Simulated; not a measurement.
# C: moving one atom along a line, part 2 of 3

The task, for C: measure how stiffly atom 7 (C) is held.

DFT PBEsol, scalar-relativistic, plane waves, PAW. Earlier steps stand in the parts before.

## (12) x = -0.120 Å

A COD entry behind a cell of this session may itself be a prediction, so a difference from it is no test against experiment.

input.yaml

```yaml
crystal:
  lattice:
    - [1.2534231687, 0.7236642039, 10.3165783492]
    - [-1.2534231687, 0.7236642039, 10.3165783492]
    - [0.0, -1.4473284077, 10.3165783492]
  atoms:
    - { symbol: C, position: [0.0248215789, 0.0248215789, 0.0248215789] }
    - { symbol: C, position: [0.9751784211, 0.9751784211, 0.9751784211] }
    - { symbol: C, position: [0.1086886328, 0.1086886328, 0.1086886328] }
    - { symbol: C, position: [0.8913113672, 0.8913113672, 0.8913113672] }
    - { symbol: C, position: [0.158365367, 0.158365367, 0.158365367] }
    - { symbol: C, position: [0.841634633, 0.841634633, 0.841634633] }
    - { symbol: C, position: [0.3709864015, 0.3709864015, 0.3709864015] }
    - { symbol: C, position: [0.625136344, 0.625136344, 0.625136344] }
    - { symbol: C, position: [0.4253184939, 0.4253184939, 0.4253184939] }
    - { symbol: C, position: [0.5746815061, 0.5746815061, 0.5746815061] }
basis:
  ecutwfc: 420
kpoints:
  mp_grid: { grid: [12, 12, 12] }
hamiltonian:
  xc: pbesol
scf:
  occupations: { method: gaussian, width: 0.05 }
output:
  forces: true
  stress: true
  eigenvalues: true
```

The run is started by

```
> dft run input.yaml --threads 2 --pin off --max-ram 5120MiB --backend cpu --events-out ev --progress --plain --runs-dir out
```

Standard output, shortened:

```text
Warning: RAYON_NUM_THREADS=2 ignored (pool sized by the plan → 2); use --threads N
[...]
Pseudopotentials: kind: paw
Pseudopotential: C, paw, valence charge 4, recommended cutoff 420 eV (normal), C.paw
Functional definition: PBEsol
[...]
Crystal: 10 atoms, lattice volume = 56.146 Å³
Basis set: ecut = 420 eV, 1109 PW (Γ), FFT grids on a1−a3, a2−a3, a3, exchange–correlation on 36×36×144 points (8 copies of the dense FFT grid, shifted against one another)
[...]
  atom   5  C      0.00000000     0.00000000     0.06067852
  atom   6  C     -0.00000000    -0.00000000    -0.01493772
  atom   7  C      0.00000000     0.00000000     4.83742083
  atom   8  C     -0.00000000    -0.00000000    -0.12104097
[...]
--- Stress (GPa, compression-positive) ---
        1.469435       0.000000       0.000000
        0.000000       1.469435      -0.000000
        0.000000      -0.000000       1.015627
  P = ⅓ Tr σ = 1.3182 GPa (13.182 kbar)
--- Band table (eV; the first three rows and the last of 189) ---
[...]
```

It took 18 s on 2 threads of Intel Xeon at 2.70GHz, shared host; peak memory 0.52 GiB.

## (13) Changing settings: ecutwfc 18.4 Ry, mp_grid.grid [8, 8, 8]

Edit input.yaml of step 12 so:

```diff
@@ -17,5 +17,5 @@
 basis:
-  ecutwfc: 420
+  ecutwfc: "18.4 Ry"
 kpoints:
-  mp_grid: { grid: [12, 12, 12] }
+  mp_grid: { grid: [8, 8, 8] }
 hamiltonian:
@@ -26,3 +26,3 @@
   forces: true
+  eigenvalues: true
   stress: true
-  eigenvalues: true
```

The run is started by

```
> dft run input.yaml --threads 2 --pin off --max-ram 5120MiB --backend cpu --events-out ev --progress --plain --runs-dir out
```

Standard output:

```text
Warning: basis.ecutwfc = 250.34475346308957 eV is below the records' recommended 420 eV, and the density's cutoff is lower with it unless basis.ecutrho_ratio is high enough to keep the records' density cutoff: compare with a run at a higher cutoff
Warning: RAYON_NUM_THREADS=2 ignored (pool sized by the plan → 2); use --threads N
basis.fft_grid_basis auto: the FFT boxes are laid along the combinations [[1, 0, -1], [0, 1, -1], [0, 0, 1]] of the cell's own vectors, 2.507, 2.507 and 10.418 Å long. The dense box has 15×15×54 points. Along the cell's own vectors, as sized, it would have 54×54×54, 12.96 times as many. Of the 6 symmetry operations that the crystal satisfies within crystal.symmetry.tolerance (time reversal apart; of a slab, those that keep its plane) the dense box along the cell's own vectors carries 6, and the one as laid loses 4 of those. basis.fft_grid_basis: typed keeps the cell's own vectors: state it where this run's energies or levels are differenced outside the engine with another run's, or held beside a run that keeps those vectors.
[... 6 set-up lines as earlier in the session ...]
Crystal: 10 atoms, lattice volume = 56.146 Å³
Basis set: ecut = 250.34475346308957 eV, 519 PW (Γ), FFT grids on a1−a3, a2−a3, a3, exchange–correlation on 30×30×108 points (8 copies of the dense FFT grid, shifted against one another)
Bands: 30, of which v1, the nominal top of the filled ones, is band 20 counted from 1 (19 counted from 0)
Symmetry: 6 space group operations
Space group: R3m (ITA 160), of the structure as read, at distance tolerance 3.8e-5 Å
k-points: 65 of 512 (time reversal used)
[... 7 set-up lines as earlier in the session ...]
SCF iter   1: F=—  HF=-2462.190997 eV  |F-HF|=—  |Δ(HF+E_count)|=         —  Δρ=2.88e-2  dr2=1.65e-1  ethr=1.77e-3  ⟨swp⟩=5.9  Hψ=9314  notcnv=0  defer=29
preconditioner: auto → none  [insulator: Δε(μ)=3.969 eV  Ē_g=17.182 eV  σ=0.050 eV  W_gap=1.00  n_scr=8 (ndim 8)  ℏωp=31.3 eV  f_vac=0.000  D(μ)=0.00/eV (n_scr^D=0)  ε∞_Penn≈4.3]
SCF iter   2: F=—  HF=-2462.159289 eV  |F-HF|=—  |Δ(HF+E_count)|=   3.17e-2  Δρ=1.29e-2  dr2=2.56e-2  ethr=4.13e-4  ⟨swp⟩=3.0  Hψ=4187  notcnv=0  defer=233
SCF iter   3: F=—  HF=-2462.159893 eV  |F-HF|=—  |Δ(HF+E_count)|=   6.04e-4  Δρ=1.44e-3  dr2=4.35e-4  ethr=6.40e-5  ⟨swp⟩=2.6  Hψ=3304  notcnv=0  defer=168
automatic band count: iteration 3 solves 29 bands in place of 30: the levels show a gap, and the empty bands left out lie too high to hold charge; the band table lists the bands solved (type scf.n_extra_bands for more)
SCF iter   4: F=—  HF=-2462.160037 eV  |F-HF|=—  |Δ(HF+E_count)|=   1.44e-4  Δρ=4.26e-4  dr2=5.29e-5  ethr=1.09e-6  ⟨swp⟩=2.0  Hψ=2691  notcnv=0  defer=168
SCF iter   5: F=—  HF=-2462.160089 eV  |F-HF|=—  |Δ(HF+E_count)|=   5.21e-5  Δρ=8.05e-5  dr2=1.51e-6  ethr=1.32e-7  ⟨swp⟩=2.0  Hψ=2503  notcnv=0  defer=168
SCF iter   6: F=-2462.160090 eV  HF=-2462.160090 eV  |F-HF|=1.28e-9  |Δ(HF+E_count)|=   4.23e-7  Δρ=1.41e-5  dr2=4.96e-8  ethr=2.50e-10  ⟨swp⟩=9.6  Hψ=8707  notcnv=0
SCF 1 converged in 6 iterations: F = -2462.160090 eV  dr2 = 4.96e-8
SCF converged after 6 iterations
Free energy (F): -2462.160090 eV
Harris-Foulkes:  -2462.160090 eV  (|F-HF|=1.28e-9)
Internal energy: -2462.160090 eV  (E = F + TS)
E sigma→0 (E₀):  -2462.160090 eV
Fermi energy:    15.922676 eV
--- Per-component energies (eV) ---
  E_band       = 177.376781
  E_kinetic    = 929.357608
  E_local      = -596.383478  (includes V_loc(G=0)·N_el)
  E_nonlocal   = 252.027534
  E_hartree    = 131.198902
  E_xc         = -488.336879
  E_vxc        = -608.391088  (∫ρ·V_xc dr)
  E_paw        = -948.064358  (= ΣΔE_a)
  E_vpaw       = -61.632658  (= ΣTr[D̂ρ^β])
  E_aug_tail   = 0.001228  (compensation charges beyond the density's cutoff)
  E_ewald      = -1742.171652
  E_core_change = 0.211005  (= ΣΔE_core)
  E_smearing   = -0.000000  (= −TS)
  E_closure    = 0.000000  (closes the sum)
  Σ components = -2462.160090   (vs F -2462.160090, Δ=0.00e0)
--- Forces (eV/Å), atoms counted from 1 ---
  atom   1  C     -0.00000000    -0.00000000    -2.66867290
  atom   2  C      0.00000000    -0.00000000    -0.66611637
  atom   3  C     -0.00000000    -0.00000000    -0.58256822
  atom   4  C      0.00000000    -0.00000000    -0.06925115
  atom   5  C      0.00000000     0.00000000     0.01295605
  atom   6  C     -0.00000000     0.00000000     0.00034650
  atom   7  C      0.00000000     0.00000000     5.36847235
  atom   8  C     -0.00000000    -0.00000000    -0.23138586
  atom   9  C     -0.00000000    -0.00000000    -1.22890996
  atom  10  C     -0.00000000     0.00000000     0.06512454
  max |Σ_I F_I| component: 5.01e-6 eV/Å
--- Stress (GPa, compression-positive) ---
       16.082157       0.000000       0.000000
        0.000000      16.082157      -0.000000
        0.000000      -0.000000      14.004446
  P = ⅓ Tr σ = 15.3896 GPa (153.896 kbar)
--- Band table (eV; the first three rows and the last of 65) ---
  k-point 0: bands = ["-8.3020", "-7.3544", "-6.9392", "-4.0995", "-3.8101", "1.9009", "2.1011", "8.4067", "8.9553", "10.5965", "10.5965", "11.0046", "11.0046", "12.0178", "12.0178", "12.4424", "12.4424", "13.4483", "13.4483", "13.8746", "18.8535", "19.2851", "19.2851", "20.6707", "20.6707", "21.0176", "21.0176", "21.1020", "21.4991"]
  k-point 1: bands = ["-7.9099", "-6.9837", "-6.5324", "-3.8064", "-3.3726", "2.0694", "2.5744", "8.3966", "8.7302", "9.1856", "9.2454", "9.7739", "10.2240", "10.3011", "10.9906", "11.3527", "11.8293", "12.0451", "12.9482", "13.3365", "19.2320", "19.4216", "20.1722", "20.1950", "20.8307", "21.7453", "21.8622", "21.9901", "22.2041"]
  k-point 2: bands = ["-6.7454", "-5.8758", "-5.3360", "-2.8444", "-2.1644", "2.7533", "3.6007", "5.2992", "5.8421", "6.6207", "7.7087", "8.4369", "8.7740", "8.8667", "9.0203", "9.6956", "10.1439", "10.6175", "11.8455", "12.0224", "18.5180", "18.8982", "19.9406", "20.5808", "21.2177", "21.7177", "22.4730", "22.9017", "23.7352"]
  k-point 64: bands = ["-8.1402", "-7.8771", "-5.9535", "-5.5798", "-2.4889", "0.0596", "4.9412", "5.3728", "10.5491", "10.5491", "11.2417", "11.2417", "11.5711", "11.5711", "11.7396", "12.4795", "12.9091", "12.9091", "13.2473", "13.2473", "19.6544", "19.6596", "19.6596", "19.9306", "19.9306", "20.4182", "21.4717", "21.4717", "21.7944"]
```

Run time: 3.7 s. Hardware: 2 threads of Intel Xeon at 2.70GHz, shared host; peak memory 0.31 GiB.

| run | ending | energy change | pressure (GPa) | gap (eV) | force (eV/Å) | cycles | time |
| --- | --- | --- | --- | --- | --- | --- | --- |
| step 12 | converged | 0 | 1.3 | 4.08 | 4.84 | 6 | 18 s |
| variant | converged | +414.8 meV/atom | 15.4 | 4.10 | 5.37 | 6 | 3.7 s |

Changing the cutoff and k-point mesh moves the energy by +414.8 meV/atom, and the pressure goes from 1.3 to 15.4 GPa and the largest force goes from 4.84 to 5.37 eV/Å. More than one kind of setting changed, and this run alone doesn't tell their shares apart. The log warns that the cutoff is under what these potentials recommend, so the shift holds truncation error. Cost: 3.7 s against 18 s. These settings are too coarse to quote as the system's properties.

## (14) At x = 0.600 Å

Edit input.yaml of step 12 so:

```diff
@@ -12,3 +12,3 @@
     - { symbol: C, position: [0.841634633, 0.841634633, 0.841634633] }
-    - { symbol: C, position: [0.3709864015, 0.3709864015, 0.3709864015] }
+    - { symbol: C, position: [0.3942499286, 0.3942499286, 0.3942499286] }
     - { symbol: C, position: [0.625136344, 0.625136344, 0.625136344] }
```

The run is started by

```
> dft run input.yaml --threads 2 --pin off --max-ram 5120MiB --backend cpu --events-out ev --progress --plain --runs-dir out
```

Standard output, shortened:

```text
Warning: RAYON_NUM_THREADS=2 ignored (pool sized by the plan → 2); use --threads N
[...]
[... 3 set-up lines as earlier in the session ...]
[...]
Crystal: 10 atoms, lattice volume = 56.146 Å³
Basis set: ecut = 420 eV, 1109 PW (Γ), FFT grids on a1−a3, a2−a3, a3, exchange–correlation on 36×36×144 points (8 copies of the dense FFT grid, shifted against one another)
[...]
  atom   5  C      0.00000000    -0.00000000    -0.33317724
  atom   6  C     -0.00000000     0.00000000     0.08994922
  atom   7  C     -0.00000000    -0.00000000   -83.40459377
  atom   8  C     -0.00000000     0.00000000     0.09165291
[...]
--- Stress (GPa, compression-positive) ---
       10.816841       0.000000       0.000000
        0.000000      10.816841       0.000000
        0.000000       0.000000     172.258886
  P = ⅓ Tr σ = 64.6309 GPa (646.309 kbar)
--- Band table (eV; the first three rows and the last of 189) ---
[...]
```

Wall time 26 s (2 threads of Intel Xeon at 2.70GHz, shared host); peak memory 0.51 GiB.

## (15) Changing settings: xc r2scan, eigensolver.kind davidson, ecutwfc left out

Edit input.yaml of step 14 so:

```diff
@@ -16,4 +16,2 @@
     - { symbol: C, position: [0.5746815061, 0.5746815061, 0.5746815061] }
-basis:
-  ecutwfc: 420
 kpoints:
@@ -21,8 +19,9 @@
 hamiltonian:
-  xc: pbesol
+  xc: r2scan
 scf:
   occupations: { method: gaussian, width: 0.05 }
+  eigensolver: { kind: davidson }
 output:
   forces: true
+  eigenvalues: true
   stress: true
-  eigenvalues: true
```

The run is started by

```
> dft run input.yaml --threads 2 --pin off --max-ram 5120MiB --backend cpu --events-out ev --progress --plain --runs-dir out
```

Standard output, shortened:

```text
Warning: RAYON_NUM_THREADS=2 ignored (pool sized by the plan → 2); use --threads N
[...]
[... 1 set-up line as earlier in the session ...]
Pseudopotential: C, paw, valence charge 4, recommended cutoff 500 eV (meta_gga), C.paw
Functional definition: r2SCAN
[...]
Crystal: 10 atoms, lattice volume = 56.146 Å³
Basis set: ecut = 500 eV, 1435 PW (Γ), FFT grids on a1−a3, a2−a3, a3, exchange–correlation on 80×80×320 points (64 copies of the dense FFT grid, shifted against one another)
[...]
  atom   5  C      0.00000000    -0.00000000    -0.32745733
  atom   6  C     -0.00000000     0.00000000     0.06765746
  atom   7  C     -0.00000000    -0.00000000   -84.56003645
  atom   8  C     -0.00000000     0.00000000     0.13869552
[...]
--- Stress (GPa, compression-positive) ---
       16.187011       0.000000       0.000000
        0.000000      16.187011       0.000000
        0.000000       0.000000     172.069968
  P = ⅓ Tr σ = 68.1480 GPa (681.480 kbar)
--- Band table (eV; the first three rows and the last of 189) ---
[...]
```

It took 76 s on 2 threads of Intel Xeon at 2.70GHz, shared host; peak memory 0.57 GiB.

| run | ending | energy change | pressure (GPa) | gap (eV) | force (eV/Å) | cycles | time |
| --- | --- | --- | --- | --- | --- | --- | --- |
| step 14 | converged | - | 64.6 | 0.00 | 83.40 | 8 | 26 s |
| variant | converged | not comparable | 68.1 | 0.00 | 84.56 | 10 | 76 s |

Total energies don't compare across a change of functional; the pressure goes from 64.6 to 68.1 GPa and the largest force goes from 83.40 to 84.56 eV/Å. The cutoff changed too. Cost: 10 SCF cycles against 8, 76 s against 26 s.

## (16) At x = -0.480 Å

Edit input.yaml of step 14 so:

```diff
@@ -12,3 +12,3 @@
     - { symbol: C, position: [0.841634633, 0.841634633, 0.841634633] }
-    - { symbol: C, position: [0.3942499286, 0.3942499286, 0.3942499286] }
+    - { symbol: C, position: [0.3593546379, 0.3593546379, 0.3593546379] }
     - { symbol: C, position: [0.625136344, 0.625136344, 0.625136344] }
```

The run is started by

```
> dft run input.yaml --threads 2 --pin off --max-ram 5120MiB --backend cpu --events-out ev --progress --plain --runs-dir out
```

Standard output, shortened:

```text
Warning: RAYON_NUM_THREADS=2 ignored (pool sized by the plan → 2); use --threads N
[...]
[... 3 set-up lines as earlier in the session ...]
[...]
Crystal: 10 atoms, lattice volume = 56.146 Å³
Basis set: ecut = 420 eV, 1109 PW (Γ), FFT grids on a1−a3, a2−a3, a3, exchange–correlation on 36×36×144 points (8 copies of the dense FFT grid, shifted against one another)
[...]
  atom   5  C      0.00000000     0.00000000     0.33567605
  atom   6  C     -0.00000000    -0.00000000    -0.08141933
  atom   7  C      0.00000000     0.00000000    12.10220422
  atom   8  C     -0.00000000    -0.00000000    -1.04923223
[...]
--- Stress (GPa, compression-positive) ---
        8.390586       0.000000       0.000000
        0.000000       8.390586       0.000000
        0.000000       0.000000      17.850591
  P = ⅓ Tr σ = 11.5439 GPa (115.439 kbar)
--- Band table (eV; the first three rows and the last of 189) ---
[...]
```

Run time: 18 s. Hardware: 2 threads of Intel Xeon at 2.70GHz, shared host; peak memory 0.52 GiB.

(Continued in part 3 of 3.)
